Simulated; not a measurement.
# SiC (Moissanite): a point defect seen from the nuclei (Mn on a Si site), part 3 of 3

Wanted: the field gradients around Mn on a Si site in SiC (Moissanite), cell charge -2, before and after the neighbours move. The cell is a supercell built from a COD entry. Planned: a single point, then a relaxation, then a check of n_extra_bands.

DFT, PBE, plane-wave PAW, default files, scalar-relativistic, as far as a step names no other. The steps go on from the part before.

### 4 A check on settings: scf.n_extra_bands = 16

Input file input.yaml:

```yaml
crystal:
  lattice:
    - [6.152, 0.0, 0.0]
    - [-3.076, 5.327788284, 0.0]
    - [0.0, 0.0, 10.096]
  atoms:
    - { symbol: Mn, position: [0.1666666666, 0.3333333334, 0.0], spin: 5.0 }
    - { symbol: Si, position: [0.1666666666, 0.3333333334, 0.5] }
    - { symbol: Si, position: [0.1666666666, 0.8333333334, 0.0] }
    - { symbol: Si, position: [0.1666666666, 0.8333333334, 0.5] }
    - { symbol: Si, position: [0.6666666666, 0.3333333334, 0.0] }
    - { symbol: Si, position: [0.6666666666, 0.3333333334, 0.5] }
    - { symbol: Si, position: [0.6666666666, 0.8333333334, 0.0] }
    - { symbol: Si, position: [0.6666666666, 0.8333333334, 0.5] }
    - { symbol: Si, position: [0.3333333334, 0.1666666666, 0.25] }
    - { symbol: Si, position: [0.3333333334, 0.1666666666, 0.75] }
    - { symbol: Si, position: [0.3333333334, 0.6666666666, 0.25] }
    - { symbol: Si, position: [0.3333333334, 0.6666666666, 0.75] }
    - { symbol: Si, position: [0.8333333334, 0.1666666666, 0.25] }
    - { symbol: Si, position: [0.8333333334, 0.1666666666, 0.75] }
    - { symbol: Si, position: [0.8333333334, 0.6666666666, 0.25] }
    - { symbol: Si, position: [0.8333333334, 0.6666666666, 0.75] }
    - { symbol: C, position: [0.1666666666, 0.3333333334, 0.1925] }
    - { symbol: C, position: [0.1666666666, 0.3333333334, 0.6925] }
    - { symbol: C, position: [0.1666666666, 0.8333333334, 0.1925] }
    - { symbol: C, position: [0.1666666666, 0.8333333334, 0.6925] }
    - { symbol: C, position: [0.6666666666, 0.3333333334, 0.1925] }
    - { symbol: C, position: [0.6666666666, 0.3333333334, 0.6925] }
    - { symbol: C, position: [0.6666666666, 0.8333333334, 0.1925] }
    - { symbol: C, position: [0.6666666666, 0.8333333334, 0.6925] }
    - { symbol: C, position: [0.3333333334, 0.1666666666, 0.4425] }
    - { symbol: C, position: [0.3333333334, 0.1666666666, 0.9425] }
    - { symbol: C, position: [0.3333333334, 0.6666666666, 0.4425] }
    - { symbol: C, position: [0.3333333334, 0.6666666666, 0.9425] }
    - { symbol: C, position: [0.8333333334, 0.1666666666, 0.4425] }
    - { symbol: C, position: [0.8333333334, 0.1666666666, 0.9425] }
    - { symbol: C, position: [0.8333333334, 0.6666666666, 0.4425] }
    - { symbol: C, position: [0.8333333334, 0.6666666666, 0.9425] }
magnetization:
  spin_polarized: true
total_charge: -2
kpoints:
  mp_grid: { grid: [4, 4, 2] }
scf:
  occupations: { method: fermi_dirac, width: 0.01 }
  n_extra_bands: 16
hamiltonian:
  xc: pbe
  pseudopotentials: { kind: paw }
output:
  forces: true
  stress: true
  populations: true
  efg: { quadrupole_moments_barn: { Mn: 0.33 }, contact_densities: true }
  write_density: true
  write_potential: true
  elf: true
  volumetric_format: npy
```

The run is started by

```console
dft run input.yaml --threads 1 --pin off --max-ram 3072MiB --backend cpu --events-out ev --progress --plain --runs-dir out
```

What it wrote:

```text
Warning: the band count 87 (scf.n_extra_bands) hosts the net moment |M| = 5.0000 μB (N_el = 141) but caps the reachable moment at 2·n_bands − N_el = 33.0000 μB, below the 105 bands that the automatic rule leaves for it — a moment growing past the seed, or the majority channel's smearing tail, pins there with fewer empty majority states than that count leaves; raise or omit scf.n_extra_bands unless the cap is intended
Warning: RAYON_NUM_THREADS=1 ignored (pool sized by the plan → 1); use --threads N
scf.n_extra_bands = 16 over 71 filled bands (N_el = 141.0): the run solves 87 bands
Engine: dft, aarch64-unknown-linux-gnu
Pseudopotentials: kind: paw
Pseudopotential: Mn, paw, valence charge 15, recommended cutoff 420 eV (normal), Mn.paw
Pseudopotential: Si, paw, valence charge 4, recommended cutoff 420 eV (normal), Si.paw
Pseudopotential: C, paw, valence charge 4, recommended cutoff 420 eV (normal), C.paw
Functional definition: PBE
  parameter kappa = 0.804
  parameter beta = 0.06672455060314922
  exchange = pbe_x(kappa = kappa, mu = beta*pi^2/3)
  correlation = pbe_c(beta = beta)
Crystal: 32 atoms, lattice volume = 330.912 Å³
Basis set: ecut = 420 eV, 6459 PW (Γ), exchange–correlation on 90×90×144 points (8 copies of the dense FFT grid, shifted against one another)
Bands: 87, of which v1, the nominal top of the filled ones, is band 71 counted from 1 (70 counted from 0)
Symmetry: 6 space group operations
Space group: P3m1 (ITA 156), of the structure as read, at distance tolerance 6.9e-5 Å
Magnetic group: BNS 156.49 (UNI 1279), of the structure as read, at distance tolerance 6.9e-5 Å
k-points: 8 of 32 (time reversal used)
Non-local potential: Mn, projectors of the file, l = 0: 3, l = 1: 2, l = 2: 3, l = 3: 1
Non-local potential: Si, projectors of the file, l = 0: 2, l = 1: 2, l = 2: 2
Non-local potential: C, projectors of the file, l = 0: 2, l = 1: 2, l = 2: 1
PAW form: soft (Blöchl's): semilocal exchange-correlation on the pseudo side does not see the compensation charge
PAW one-centre angular grid: Mn, 590 points (default); XC on 64 Gauss nodes
PAW one-centre angular grid: Si, 110 points (default); XC on 64 Gauss nodes
PAW one-centre angular grid: C, 110 points (default); XC on 64 Gauss nodes
Initial density: superposition of atomic densities (chi_scale 0.1, normalization cell, long waves kept (reshape's long-wave potential 0.54 eV rms))
Starting moments: Σ|m| = 5 μB on 1 of 32 sites
Initial wavefunctions: pseudopotential atomic-orbital guess
Functional: x = pbe(κ = 0.804, μ = 0.2195149727645171), c = pbe(β = 0.06672455060314922)
SCF iter   1: F=—  HF=-17456.278479 eV  |F-HF|=—  |Δ(HF+E_count)|=         —  Δρ=7.43e-2 (↑7.42e-2 ↓7.43e-2)  dr2=9.51e1  dr2_m=4.91e-1  M=5.000 μB ∫|m|=5.016 μB  β_m=0.30  ethr=3.10e-3  ⟨swp⟩=6.6  Hψ=6344  notcnv=0  defer=10
Mixer restart at iter 1: flushing history
preconditioner: auto → Resta (q_TF=auto, 2.367 Å⁻¹)  ε∞=5.4  [insulator: Δε(μ)=1.045 eV  Ē_g=11.209 eV  σ=0.010 eV  W_gap=1.00  n_scr=72 (ndim 8)  ℏωp=23.5 eV  f_vac=0.000  D(μ)=0.00/eV (n_scr^D=0)  ε∞_Penn≈5.4]
spin=Collinear: Resta preconditioning applied to the charge; magnetization (m = ρ↑ − ρ↓) channel mixes plain (no charge-response kernel on spin).
SCF iter   2: F=—  HF=-17437.937062 eV  |F-HF|=—  |Δ(HF+E_count)|=    1.83e1  Δρ=4.40e-2 (↑4.32e-2 ↓4.40e-2)  dr2=3.19e1  dr2_m=4.77e-1  M=5.000 μB ∫|m|=5.028 μB  β_m=0.50  ethr=3.10e-3  ⟨swp⟩=3.1  Hψ=2884  notcnv=0  defer=154
[... 8 lines left out ...]
SCF iter  11: F=—  HF=-17430.300954 eV  |F-HF|=—  |Δ(HF+E_count)|=   2.83e-4  Δρ=8.50e-6 (↑8.50e-6 ↓6.37e-6)  dr2=7.34e-7  dr2_m=9.71e-9  M=4.295 μB ∫|m|=4.483 μB  β_m=0.85  ethr=3.20e-8  ⟨swp⟩=2.1  Hψ=2154  notcnv=0  defer=126
SCF iter  12: F=—  HF=-17430.300954 eV  |F-HF|=—  |Δ(HF+E_count)|=   1.23e-7  Δρ=1.64e-6 (↑1.43e-6 ↓1.64e-6)  dr2=5.44e-8  dr2_m=6.96e-10  M=4.295 μB ∫|m|=4.483 μB  β_m=0.93  ethr=5.21e-10  ⟨swp⟩=2.0  Hψ=2532  notcnv=0  defer=126
SCF iter  13: F=-17430.300954 eV  HF=-17430.300954 eV  |F-HF|=1.13e-9  |Δ(HF+E_count)|=   2.69e-9  Δρ=5.38e-7 (↑3.83e-7 ↓5.38e-7)  dr2=2.68e-9  dr2_m=1.27e-10  M=4.295 μB ∫|m|=4.483 μB  ethr=3.85e-11  ⟨swp⟩=17.6  Hψ=11509  notcnv=0
SCF 1 converged in 13 iterations: F = -17430.300954 eV  dr2 = 2.68e-9
SCF converged after 13 iterations
Magnetization: 4.2949 μB (72.6474 up, 68.3526 down)
Absolute magnetization: 4.4849 μB (∫|ρ↑−ρ↓|, with the PAW one-centre terms)
Spin contamination: 0.1848 ħ² per cell (⟨S²⟩ above its minimum at these occupations)
Per-site moments (μB) at R_I (Å): [(2.662909503206055, 0.7707161307848719), (0.000760708842182915, 0.7707161307848719), (0.022749616521509662, 0.7707161307848718), (0.0006765921512204841, 0.7707161307848718), (0.022749616521509797, 0.7707161307848719), (0.0006765921512203319, 0.7707161307848719), (0.022749616521509697, 0.7707161307848718), (0.0006765921512205291, 0.7707161307848718), (0.00960801161606278, 0.7707161307848718), (0.011761230800378494, 0.7707161307848718), (0.009608011616062747, 0.7707161307848719), (0.011761230800378502, 0.7707161307848719), (0.009608011616062829, 0.7707161307848718), (0.01176123080037845, 0.7707161307848718), (0.001815069408375145, 0.7707161307848719), (0.0015210028130517269, 0.7707161307848719), (0.0023230036627412925, 0.7707161307848719), (0.009436738570507475, 0.7707161307848719), (0.002348347544247768, 0.7707161307848718), (0.008581809590604709, 0.7707161307848718), (0.002348347544247826, 0.7707161307848719), (0.008581809590604682, 0.7707161307848719), (0.0023483475442479776, 0.7707161307848718), (0.0085818095906047, 0.7707161307848718), (0.007656518638675693, 0.7707161307848718), (0.014461833264803579, 0.7707161307848718), (0.007656518638675838, 0.7707161307848719), (0.014461833264803797, 0.7707161307848719), (0.007656518638675692, 0.7707161307848718), (0.014461833264803676, 0.7707161307848718), (0.0056944295787755665, 0.7707161307848719), (0.007822205986036017, 0.7707161307848719)]
Free energy (F): -17430.300954 eV
Harris-Foulkes:  -17430.300954 eV  (|F-HF|=1.13e-9)
Internal energy: -17430.299078 eV  (E = F + TS)
E sigma→0 (E₀):  -17430.300016 eV
Entropy (-TS):   -0.001875 eV (-0.059 meV/atom)
Fermi energy:    12.493157 eV
--- Per-component energies (eV) ---
[... 15 lines left out ...]
--- Forces (eV/Å), atoms counted from 1 ---
  atom   1  Mn     0.00000000     0.00000000     1.18073011
  atom   2  Si    -0.00000000    -0.00000000     0.63918023
  atom   3  Si     0.60189607     0.34750486     0.19641480
  atom   4  Si     0.10591713     0.06115128     0.97551849
  atom   5  Si    -0.00000000    -0.69500972     0.19641480
  atom   6  Si     0.00000000    -0.12230257     0.97551849
[... 26 lines left out ...]
  max |Σ_I F_I| component: 1.31e-5 eV/Å
--- Stress (GPa, compression-positive) ---
        3.361893      -0.000000       0.000000
        0.000000       3.361893       0.000000
       -0.000000       0.000000      -1.271788
  P = ⅓ Tr σ = 1.8173 GPa (18.173 kbar)
--- PAW observables at the nuclei: V_zz in 10²¹ V/m², potentials from the cell's mean, atoms counted from 1 ---
  atom   1  Mn V_zz =    +0.538479   η = 0.0000   by run symmetry: allowed   C_q = +4.2967 MHz
            electrostatic potential = -3032.320646 V   contact ρ = 87804.686240 e/Å³   contact ρ_s (e/Å³): all electrons -1.532924, valence +5.030225
  atom   2  Si V_zz =    +1.166586   η = 0.0000   by run symmetry: allowed
            electrostatic potential = -1361.990437 V   contact ρ = 12807.502482 e/Å³   contact ρ_s (e/Å³): all electrons -0.004700, valence -0.004439
  atom   3  Si V_zz =    +2.375364   η = 0.1876   by run symmetry: allowed
            electrostatic potential = -1362.693594 V   contact ρ = 12807.728600 e/Å³   contact ρ_s (e/Å³): all electrons +0.881212, valence +0.881045
  atom   4  Si V_zz =    +1.368601   η = 0.0212   by run symmetry: allowed
            electrostatic potential = -1361.948685 V   contact ρ = 12807.439619 e/Å³   contact ρ_s (e/Å³): all electrons +0.026494, valence +0.026459
  atom   5  Si V_zz =    +2.375364   η = 0.1876   by run symmetry: allowed
            electrostatic potential = -1362.693594 V   contact ρ = 12807.728599 e/Å³   contact ρ_s (e/Å³): all electrons +0.881211, valence +0.881045
  atom   6  Si V_zz =    +1.368601   η = 0.0212   by run symmetry: allowed
            electrostatic potential = -1361.948685 V   contact ρ = 12807.439619 e/Å³   contact ρ_s (e/Å³): all electrons +0.026493, valence +0.026459
  atom   7  Si V_zz =    +2.375364   η = 0.1876   by run symmetry: allowed
            electrostatic potential = -1362.693594 V   contact ρ = 12807.728600 e/Å³   contact ρ_s (e/Å³): all electrons +0.881212, valence +0.881045
  atom   8  Si V_zz =    +1.368601   η = 0.0212   by run symmetry: allowed
            electrostatic potential = -1361.948685 V   contact ρ = 12807.439619 e/Å³   contact ρ_s (e/Å³): all electrons +0.026494, valence +0.026459
  atom   9  Si V_zz =    +2.405729   η = 0.3685   by run symmetry: allowed
            electrostatic potential = -1362.269924 V   contact ρ = 12807.417098 e/Å³   contact ρ_s (e/Å³): all electrons +0.352508, valence +0.352966
  atom  10  Si V_zz =    +0.539305   η = 0.3975   by run symmetry: allowed
            electrostatic potential = -1362.276392 V   contact ρ = 12807.691844 e/Å³   contact ρ_s (e/Å³): all electrons +0.428535, valence +0.428735
  atom  11  Si V_zz =    +2.405729   η = 0.3685   by run symmetry: allowed
            electrostatic potential = -1362.269924 V   contact ρ = 12807.417099 e/Å³   contact ρ_s (e/Å³): all electrons +0.352507, valence +0.352966
  atom  12  Si V_zz =    +0.539305   η = 0.3975   by run symmetry: allowed
            electrostatic potential = -1362.276392 V   contact ρ = 12807.691845 e/Å³   contact ρ_s (e/Å³): all electrons +0.428535, valence +0.428735
  atom  13  Si V_zz =    +2.405729   η = 0.3685   by run symmetry: allowed
            electrostatic potential = -1362.269924 V   contact ρ = 12807.417098 e/Å³   contact ρ_s (e/Å³): all electrons +0.352508, valence +0.352966
  atom  14  Si V_zz =    +0.539305   η = 0.3975   by run symmetry: allowed
            electrostatic potential = -1362.276392 V   contact ρ = 12807.691844 e/Å³   contact ρ_s (e/Å³): all electrons +0.428535, valence +0.428735
  atom  15  Si V_zz =    +2.080450   η = 0.0000   by run symmetry: allowed
            electrostatic potential = -1362.062080 V   contact ρ = 12807.438366 e/Å³   contact ρ_s (e/Å³): all electrons +0.055393, valence +0.055615
  atom  16  Si V_zz =    +1.194378   η = 0.0000   by run symmetry: allowed
            electrostatic potential = -1362.061133 V   contact ρ = 12807.392446 e/Å³   contact ρ_s (e/Å³): all electrons +0.025497, valence +0.026025
  atom  17  C  V_zz =    -1.230033   η = 0.0000   by run symmetry: allowed
            electrostatic potential = -419.374472 V   contact ρ = 867.482042 e/Å³   contact ρ_s (e/Å³): all electrons -0.061705, valence -0.064283
  atom  18  C  V_zz =    +0.146258   η = 0.0000   by run symmetry: allowed
            electrostatic potential = -418.731476 V   contact ρ = 867.158462 e/Å³   contact ρ_s (e/Å³): all electrons +0.158273, valence +0.160182
  atom  19  C  V_zz =    -0.172803   η = 0.4932   by run symmetry: allowed
            electrostatic potential = -418.777018 V   contact ρ = 866.969977 e/Å³   contact ρ_s (e/Å³): all electrons +0.003395, valence +0.005699
  atom  20  C  V_zz =    +0.255493   η = 0.1185   by run symmetry: allowed
            electrostatic potential = -418.653822 V   contact ρ = 867.065066 e/Å³   contact ρ_s (e/Å³): all electrons +0.080949, valence +0.086087
  atom  21  C  V_zz =    -0.172803   η = 0.4932   by run symmetry: allowed
            electrostatic potential = -418.777018 V   contact ρ = 866.969977 e/Å³   contact ρ_s (e/Å³): all electrons +0.003395, valence +0.005699
  atom  22  C  V_zz =    +0.255493   η = 0.1185   by run symmetry: allowed
            electrostatic potential = -418.653822 V   contact ρ = 867.065066 e/Å³   contact ρ_s (e/Å³): all electrons +0.080949, valence +0.086087
  atom  23  C  V_zz =    -0.172803   η = 0.4932   by run symmetry: allowed
            electrostatic potential = -418.777018 V   contact ρ = 866.969977 e/Å³   contact ρ_s (e/Å³): all electrons +0.003395, valence +0.005699
  atom  24  C  V_zz =    +0.255493   η = 0.1185   by run symmetry: allowed
            electrostatic potential = -418.653822 V   contact ρ = 867.065066 e/Å³   contact ρ_s (e/Å³): all electrons +0.080949, valence +0.086087
  atom  25  C  V_zz =    -0.131492   η = 0.2871   by run symmetry: allowed
            electrostatic potential = -418.565862 V   contact ρ = 867.062376 e/Å³   contact ρ_s (e/Å³): all electrons +0.065193, valence +0.070316
  atom  26  C  V_zz =    -1.475640   η = 0.4855   by run symmetry: allowed
            electrostatic potential = -419.655761 V   contact ρ = 867.675335 e/Å³   contact ρ_s (e/Å³): all electrons -0.009279, valence -0.003213
  atom  27  C  V_zz =    -0.131492   η = 0.2871   by run symmetry: allowed
            electrostatic potential = -418.565862 V   contact ρ = 867.062376 e/Å³   contact ρ_s (e/Å³): all electrons +0.065193, valence +0.070316
  atom  28  C  V_zz =    -1.475640   η = 0.4855   by run symmetry: allowed
            electrostatic potential = -419.655761 V   contact ρ = 867.675335 e/Å³   contact ρ_s (e/Å³): all electrons -0.009279, valence -0.003213
  atom  29  C  V_zz =    -0.131492   η = 0.2871   by run symmetry: allowed
            electrostatic potential = -418.565862 V   contact ρ = 867.062376 e/Å³   contact ρ_s (e/Å³): all electrons +0.065193, valence +0.070316
  atom  30  C  V_zz =    -1.475640   η = 0.4855   by run symmetry: allowed
            electrostatic potential = -419.655761 V   contact ρ = 867.675335 e/Å³   contact ρ_s (e/Å³): all electrons -0.009279, valence -0.003213
  atom  31  C  V_zz =    +0.044196   η = 0.0000   by run symmetry: allowed
            electrostatic potential = -418.489112 V   contact ρ = 867.034968 e/Å³   contact ρ_s (e/Å³): all electrons +0.028493, valence +0.033516
  atom  32  C  V_zz =    +0.630342   η = 0.0000   by run symmetry: allowed
            electrostatic potential = -419.034979 V   contact ρ = 867.035013 e/Å³   contact ρ_s (e/Å³): all electrons +0.038321, valence +0.044475
--- Band table (eV; the first three rows and the last of 16) ---
[... 4 lines left out ...]
--- Löwdin populations: 32 sites ---
  site symbol       q [e]    m [muB]
[... 32 lines left out ...]
  spilling = 0.011296 (of n_electrons = 141.000000)
```

It took 94 s on 1 thread of Arm Neoverse V2, shared host; peak memory 0.81 GiB.

The run ends with no gap over 0.1 eV on the mesh, largest force 3.041 eV/Å, pressure 1.8 GPa, net moment 4.29 μB.

What changed since step 2 (V_zz in 10²¹ V/m²; 10 of 16 rows, with the four largest changes of size):

```tsv
site	atoms	V_zz, PBE	V_zz, n_extra_bands 16	η, PBE	η, n_extra_bands 16	m, PBE (μB)	m, n_extra_bands 16 (μB)
Mn	1	0.54	0.54	0.00	0.00	2.66	2.66
C26	26, 28, 30	-1.48	-1.48	0.49	0.49	0.01	0.01
C17	17	-1.23	-1.23	0.00	0.00	0.00	0.00
Si3	3, 5, 7	2.38	2.38	0.19	0.19	0.02	0.02
Si9	9, 11, 13	2.41	2.41	0.37	0.37	0.01	0.01
Si10	10, 12, 14	0.54	0.54	0.40	0.40	0.01	0.01
C18	18	0.15	0.15	0.00	0.00	0.01	0.01
C32	32	0.63	0.63	0.00	0.00	0.01	0.01
C19	19, 21, 23	-0.17	-0.17	0.49	0.49	0.00	0.00
Si4	4, 6, 8	1.37	1.37	0.02	0.02	0.00	0.00
```

The sizes of the gradients above 0.15 moved by less than 0.1 % at any site. The free energy stayed within 0.1 meV/atom.

Density in a lattice plane of the grid's cell (edges 6.15 and 10.10 Å, at 0.333 of the third edge), which holds Mn and Si and C.

Values in e/Å³, 12 rows by 8 columns:
```
 0.38  0.71  0.46  0.43  0.39  0.29  0.33  0.44
 0.18  0.13  0.14  0.21  0.18  0.13  0.14  0.20
 0.45  1.05  0.84  0.33  0.45  1.04  0.84  0.33
 0.40  1.65  1.20  0.26  0.41  1.64  1.21  0.25
 0.18  0.63  0.46  0.12  0.18  0.62  0.46  0.12
 0.45  0.13  0.32  0.41  0.45  0.14  0.32  0.41
 0.39  0.27  0.32  0.43  0.39  0.27  0.33  0.43
 0.18  0.14  0.15  0.20  0.17  0.12  0.14  0.20
 0.46  1.05  0.84  0.35  0.46  1.04  0.85  0.34
 0.40  1.70  1.21  0.26  0.40  1.64  1.20  0.25
 0.18  0.92  0.54  0.13  0.18  0.61  0.44  0.12
 0.48 18.99  6.86  0.40  0.46  0.13  0.31  0.42
```
Columns run along the first of these edges and rows up along the second, over one cell in 8 and 12 even steps from the bottom left corner. Atoms in the plane (fractional): Mn at (0.17, 0.00), Si at (0.17, 0.50), Si at (0.67, 0.00), Si at (0.67, 0.50), C at (0.17, 0.19), C at (0.17, 0.69), C at (0.67, 0.19), C at (0.67, 0.69).

ELF in the same plane.

Values, 12 rows by 8 columns:
```
0.51 0.23 0.18 0.62 0.62 0.34 0.50 0.62
0.25 0.10 0.13 0.35 0.24 0.09 0.12 0.34
0.73 0.71 0.79 0.48 0.72 0.71 0.79 0.48
0.64 0.41 0.68 0.39 0.63 0.42 0.68 0.39
0.24 0.86 0.72 0.12 0.25 0.85 0.72 0.12
0.74 0.22 0.36 0.68 0.73 0.23 0.35 0.68
0.63 0.30 0.49 0.61 0.63 0.32 0.50 0.61
0.23 0.13 0.14 0.31 0.22 0.09 0.11 0.31
0.75 0.69 0.78 0.51 0.73 0.70 0.80 0.49
0.65 0.48 0.71 0.39 0.61 0.45 0.69 0.37
0.18 0.27 0.21 0.14 0.23 0.85 0.70 0.13
0.22 0.83 0.60 0.48 0.75 0.24 0.35 0.71
```
Columns run along the first of these edges and rows up along the second, over one cell in 8 and 12 even steps from the bottom left corner. Atoms in the plane (fractional): Mn at (0.17, 0.00), Si at (0.17, 0.50), Si at (0.67, 0.00), Si at (0.67, 0.50), C at (0.17, 0.19), C at (0.17, 0.69), C at (0.67, 0.19), C at (0.67, 0.69).

Both are smooth fields of the valence electrons: close to the nuclei they are not physical.

Spin density (up less down) in a lattice plane of the grid's cell (edges 6.15 and 10.10 Å, at 0.333 of the third edge), which holds Mn and Si and C.

Ten even steps from '0' (-0.04 e/Å³) to '9' (5.23 e/Å³):
```
00220000000000
00000000000000
00000000000000
00000000000000
00000000000000
00000000000000
00000000000000
00000000000000
00000000000000
00000000000000
00000000000000
00000000000000
00000000000000
00000000000000
00000000000000
00000000000000
00000000000000
00000000000000
00220000000000
01960000000000
```
Columns run along the first of these edges and rows up along the second, over one cell in 14 and 20 even steps from the bottom left corner. Atoms in the plane (fractional): Mn at (0.17, 0.00), Si at (0.17, 0.50), Si at (0.67, 0.00), Si at (0.67, 0.50), C at (0.17, 0.19), C at (0.17, 0.69), C at (0.67, 0.19), C at (0.67, 0.69).

The highest ELF values outside the cores: 0.93 on the C–Si line, 0.9 Å from C; 0.84 in the shell around C, 0.6 Å from C.

### 5 What came out

This closing draws on all 3 parts.

| quantity | value |
| --- | --- |
| state (step 3) | gap on the mesh 0.26 eV, largest force 0.009 eV/Å, pressure 1.9 GPa, net moment 5.00 μB |
| V_zz by site, step 3 (10²¹ V/m²) | Mn 0.012, C26 -1.49, C17 -1.28, Si9 -2.01, Si3 2.34, Si10 -2.40, C18 0.13, C19 0.082, … |
| largest C_Q in size, step 3 | 0.097 MHz, ⁵⁵Mn at Mn |
| step 3 (ions relaxed) against step 2 | 48 % in the median, over a factor of two at the site that moves most (small gradients counted from 0.15; Si10, 0.54 to -2.40), with a change of sign at Si9, Si10, C19 and others |
| step 4 (scf.n_extra_bands = 16) against step 2, before relaxation | less than 0.1 % at any site |

**Reading.** Site Si10 (4 C at 1.82–1.90 Å) carries the largest gradient. The cell carries 5 unpaired electrons. The relaxation kept the symmetry P3m1, so a distorted place of lower energy may have been missed. Relaxing moved atoms by up to 0.17 Å and single gradients by over a factor of two in size at the worst site (48 % in the median) (gradients over 0.15 counted), though the net moment changed too. The defect repeats with the cell of 32 atoms, so it feels its images: sites between two images don't show the values beside a lone defect, and zeros or small values of η there can come from the images' arrangement. C and Si carry a gradient in the pure host already, so the values there aren't the defect's effect alone. The relaxation keeps the site symmetry 3m of the start, so the impurity can move only along its axis; a start off the site could end lower. A uniform background compensates the cell's charge. With a gap of 0.3 eV on this mesh, small gradients can still move by 0.1 × 10²¹ V/m² or more as the k-mesh gets denser.
